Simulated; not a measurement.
Program: an electronic-structure code.

Input:

```yaml
crystal:
  lattice:
    - [6.418043, 0.0, 0.0]
    - [0.0, 5.516919, 0.0]
    - [0.0, 0.0, 16.631824]
  atoms:
    - { symbol: Zr, position: [-0.00021313, 0.74344772, 0.14614204] }
    - { symbol: Zr, position: [0.25115388, 0.25899096, 0.07610718] }
    - { symbol: "N", position: [0.0, 0.0, 0.0601257] }
    - { symbol: "N", position: [0.0, 0.5, 0.0601257] }
    - { symbol: Zr, position: [0.2423369, 0.69164898, 0.31577147] }
    - { symbol: Zr, position: [0.50088606, 0.22006565, 0.25296731] }
    - { symbol: "N", position: [0.25310514, -0.04746528, 0.22428869] }
    - { symbol: "N", position: [0.25012403, 0.45220406, 0.20796871] }
    - { symbol: Zr, position: [0.50041439, 0.7448889, 0.1471043] }
    - { symbol: Zr, position: [0.74904997, 0.25919983, 0.07571011] }
    - { symbol: "N", position: [0.5, 0.0, 0.0601257] }
    - { symbol: "N", position: [0.5, 0.5, 0.0601257] }
    - { symbol: Zr, position: [0.75798859, 0.69143333, 0.31782794] }
    - { symbol: Zr, position: [0.99984866, 0.21098344, 0.25316721] }
    - { symbol: "N", position: [0.74743941, -0.04718578, 0.22509611] }
    - { symbol: "N", position: [0.7502308, 0.45185337, 0.20835737] }
    - { symbol: P, position: [0.97927058, 0.67942239, 0.45170555] }
    - { symbol: H, position: [0.98642701, 0.48657012, 0.50920153] }
    - { symbol: H, position: [1.21433992, 0.67538883, 0.44514636] }
    - { symbol: H, position: [0.98747565, 0.87266587, 0.50910087] }
basis:
  ecutwfc: 420.0
kpoints:
  mp_grid: { grid: [2, 3, 1] }
hamiltonian:
  xc: pbe
  pseudopotentials: { kind: paw, paw: { folder: soft_1 } }
scf:
  occupations: { method: gaussian, width: 0.05 }
  lower_state_search: "off"
  max_iter: 90
neb:
  images: 5
  f_tol: 0.05
  initial_path: idpp
  max_iterations: 8
  optimiser: lbfgs
  constraints: [{ sites: [2, 3, 10, 11] }]
  final_atoms:
    - { symbol: Zr, position_ang: [0.00070199, 0.75372335, 0.14600478] }
    - { symbol: Zr, position_ang: [0.24976625, 0.2469671, 0.08030139] }
    - { symbol: "N", position_ang: [0.0, 0.0, 0.0601257] }
    - { symbol: "N", position_ang: [0.0, 0.5, 0.0601257] }
    - { symbol: Zr, position_ang: [0.25078625, 0.76350827, 0.31601248] }
    - { symbol: Zr, position_ang: [0.50037024, 0.25751415, 0.25845509] }
    - { symbol: "N", position_ang: [0.25265105, 0.03044979, 0.21015064] }
    - { symbol: "N", position_ang: [0.25171659, 0.52600352, 0.21823285] }
    - { symbol: Zr, position_ang: [0.50029787, 0.75221258, 0.14659203] }
    - { symbol: Zr, position_ang: [0.75036692, 0.24360318, 0.07885963] }
    - { symbol: "N", position_ang: [0.5, 0.0, 0.0601257] }
    - { symbol: "N", position_ang: [0.5, 0.5, 0.0601257] }
    - { symbol: Zr, position_ang: [0.74971695, 0.77720297, 0.3137795] }
    - { symbol: Zr, position_ang: [1.00065098, 0.26574074, 0.25812387] }
    - { symbol: "N", position_ang: [0.74986452, 0.03492352, 0.20828069] }
    - { symbol: "N", position_ang: [0.74809525, 0.53049157, 0.22035462] }
    - { symbol: P, position_ang: [0.98697961, 0.48452294, 0.39963098] }
    - { symbol: H, position_ang: [1.004795, 0.9988888, 0.34416006] }
    - { symbol: H, position_ang: [0.97680272, 0.3432183, 0.47107057] }
    - { symbol: H, position_ang: [0.74517105, 0.55179272, 0.41463618] }
  order_check: true
```

Run as:

```bash
$ dft run input.yaml --threads 2 --pin off --max-ram 5120MiB --backend cpu --events-out ev --progress --plain --runs-dir out
```

Task: What happens when this is run?

Result: The input was rejected before any iteration.

```
Error: 20 input errors — fix all and re-run
  1. invalid value for `neb.final_atoms`: atom 0 takes position alone, and under basis.gaussian position_ang alone
  2. invalid value for `neb.final_atoms`: atom 1 takes position alone, and under basis.gaussian position_ang alone
  3. invalid value for `neb.final_atoms`: atom 2 takes position alone, and under basis.gaussian position_ang alone
  4. invalid value for `neb.final_atoms`: atom 3 takes position alone, and under basis.gaussian position_ang alone
  5. invalid value for `neb.final_atoms`: atom 4 takes position alone, and under basis.gaussian position_ang alone
  6. invalid value for `neb.final_atoms`: atom 5 takes position alone, and under basis.gaussian position_ang alone
  7. invalid value for `neb.final_atoms`: atom 6 takes position alone, and under basis.gaussian position_ang alone
[...]
 18. invalid value for `neb.final_atoms`: atom 17 takes position alone, and under basis.gaussian position_ang alone
 19. invalid value for `neb.final_atoms`: atom 18 takes position alone, and under basis.gaussian position_ang alone
 20. invalid value for `neb.final_atoms`: atom 19 takes position alone, and under basis.gaussian position_ang alone
```

Run time: the PBE path search behind this (20 atoms in its input) lasted 0.02 s of wall time on 2 threads of Arm Neoverse V2. The host was shared, so the time is rough. The program was a development build.
